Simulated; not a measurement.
This script for a scan of the energy under strain of SbPd3, space group Pm-3m with the program through its Python package holds a mistake.

`sbpd3_strain.py`:
```python
"""A shear strain scan of SbPd3."""

import dft as az
import numpy as np
from tabulate import tabulate

VECTORS = np.array([
    [4.026512, 0.0, 0.0],
    [0.0, 4.026512, 0.0],
    [0.0, 0.0, 4.026512],
])
SITES = [
    ("Sb", (0.0, 0.0, 0.0)),
    ("Pd", (0.0, 0.5, 0.5)),
    ("Pd", (0.5, 0.0, 0.5)),
    ("Pd", (0.5, 0.5, 0.0)),
]


def crystal_on(cell):
    crystal = az.Crystal(lattice=az.Lattice.of(cell))
    for symbol, position in SITES:
        crystal = crystal.atom(symbol, position)
    return crystal


def main() -> None:
    # clamped ions: the fractional positions stay as typed
    values = np.linspace(-0.01, 0.01, 7)
    energies = []
    for d in values:
        strain = np.array([[0, d / 2, 0], [d / 2, 0, 0], [0, 0, 0]])
        cell = VECTORS @ (np.eye(3) + strain)
        calc = crystal_on(cell).calculation()
        calc = calc.functional("r2scan")
        calc = calc.basis(500)
        calc = calc.occupations(az.OccupationsMethod.GAUSSIAN, width=0.1)
        calc = calc.charge(3)
        calc = calc.scf(max_iterations=90)
        calc = calc.kpoints(9, 9, 9)
        calc = calc.stress()
        rep = calc.run(threads=1, backend="cpu").report
        energies.append(rep["free_energy_ev"] / len(SITES))
        s = rep["stress_gpa"]
        print(f"d = {d:+.4f}  stress xx yy zz xy (GPa, compression positive): {s[0][0]:8.3f} {s[1][1]:8.3f} {s[2][2]:8.3f} {s[0][1]:8.3f}")
    energies = np.array(energies)

    print(tabulate(zip(values, 1000 * (energies - energies.min())), headers=["strain", "dE (meV/atom)"], floatfmt=".3f"))
    curvature = 2 * np.polyfit(values, energies, 3)[1]
    volume = abs(np.linalg.det(VECTORS)) / len(SITES)
    print(f"d2E/dd2 over the volume: {curvature / volume * 160.21766:.1f} GPa")


if __name__ == "__main__":
    main()
```

```console
$ python sbpd3_strain.py
d = -0.0100  stress xx yy zz xy (GPa, compression positive):   -7.064   -7.064   -7.083    0.496
d = -0.0067  stress xx yy zz xy (GPa, compression positive):   -7.072   -7.072   -7.080    0.331
d = -0.0033  stress xx yy zz xy (GPa, compression positive):   -7.080   -7.080   -7.082    0.165
d = +0.0000  stress xx yy zz xy (GPa, compression positive):   -7.090   -7.090   -7.090    0.000
d = +0.0033  stress xx yy zz xy (GPa, compression positive):   -7.085   -7.085   -7.088   -0.165
d = +0.0067  stress xx yy zz xy (GPa, compression positive):   -7.072   -7.072   -7.081   -0.331
d = +0.0100  stress xx yy zz xy (GPa, compression positive):   -7.064   -7.064   -7.084   -0.496
  strain    dE (meV/atom)
--------  ---------------
  -0.010            0.000
  -0.007            0.114
  -0.003            0.179
   0.000            0.198
   0.003            0.179
   0.007            0.114
   0.010            0.000
d2E/dd2 over the volume: -39.3 GPa
```

The script ran to its end, but the result can't be trusted. Why?

The fault: the net charge is wrong for this system. Mended:

```diff
--- before
+++ after
@@ -37,3 +37,2 @@
         calc = calc.occupations(az.OccupationsMethod.GAUSSIAN, width=0.1)
-        calc = calc.charge(3)
         calc = calc.scf(max_iterations=90)
```

With that change:

```console
$ python sbpd3_strain.py
d = -0.0100  stress xx yy zz xy (GPa, compression positive):   -0.390   -0.390   -0.434    0.403
d = -0.0067  stress xx yy zz xy (GPa, compression positive):   -0.408   -0.408   -0.428    0.267
d = -0.0033  stress xx yy zz xy (GPa, compression positive):   -0.419   -0.419   -0.424    0.133
d = +0.0000  stress xx yy zz xy (GPa, compression positive):   -0.422   -0.422   -0.422    0.000
d = +0.0033  stress xx yy zz xy (GPa, compression positive):   -0.419   -0.419   -0.424   -0.133
d = +0.0067  stress xx yy zz xy (GPa, compression positive):   -0.408   -0.408   -0.428   -0.267
d = +0.0100  stress xx yy zz xy (GPa, compression positive):   -0.390   -0.390   -0.434   -0.403
  strain    dE (meV/atom)
--------  ---------------
  -0.010            0.204
  -0.007            0.094
  -0.003            0.026
   0.000            0.000
   0.003            0.026
   0.007            0.094
   0.010            0.204
d2E/dd2 over the volume: 39.6 GPa
```

Caveats:
- The curvature belongs to this strain pattern and to the cell's stress; it equals a single elastic constant only for simple patterns.
- In a metal a curvature from energy changes of a few meV or less hangs on mesh and smearing, in size and even in sign.
- This cell is a computed structure, which may not be the phase found in nature.
- The ions keep their fractional positions (clamped ions).
- It ran for 4.5 min on 1 thread of Arm Neoverse V1, on a shared host, peak memory 0.63 GiB.
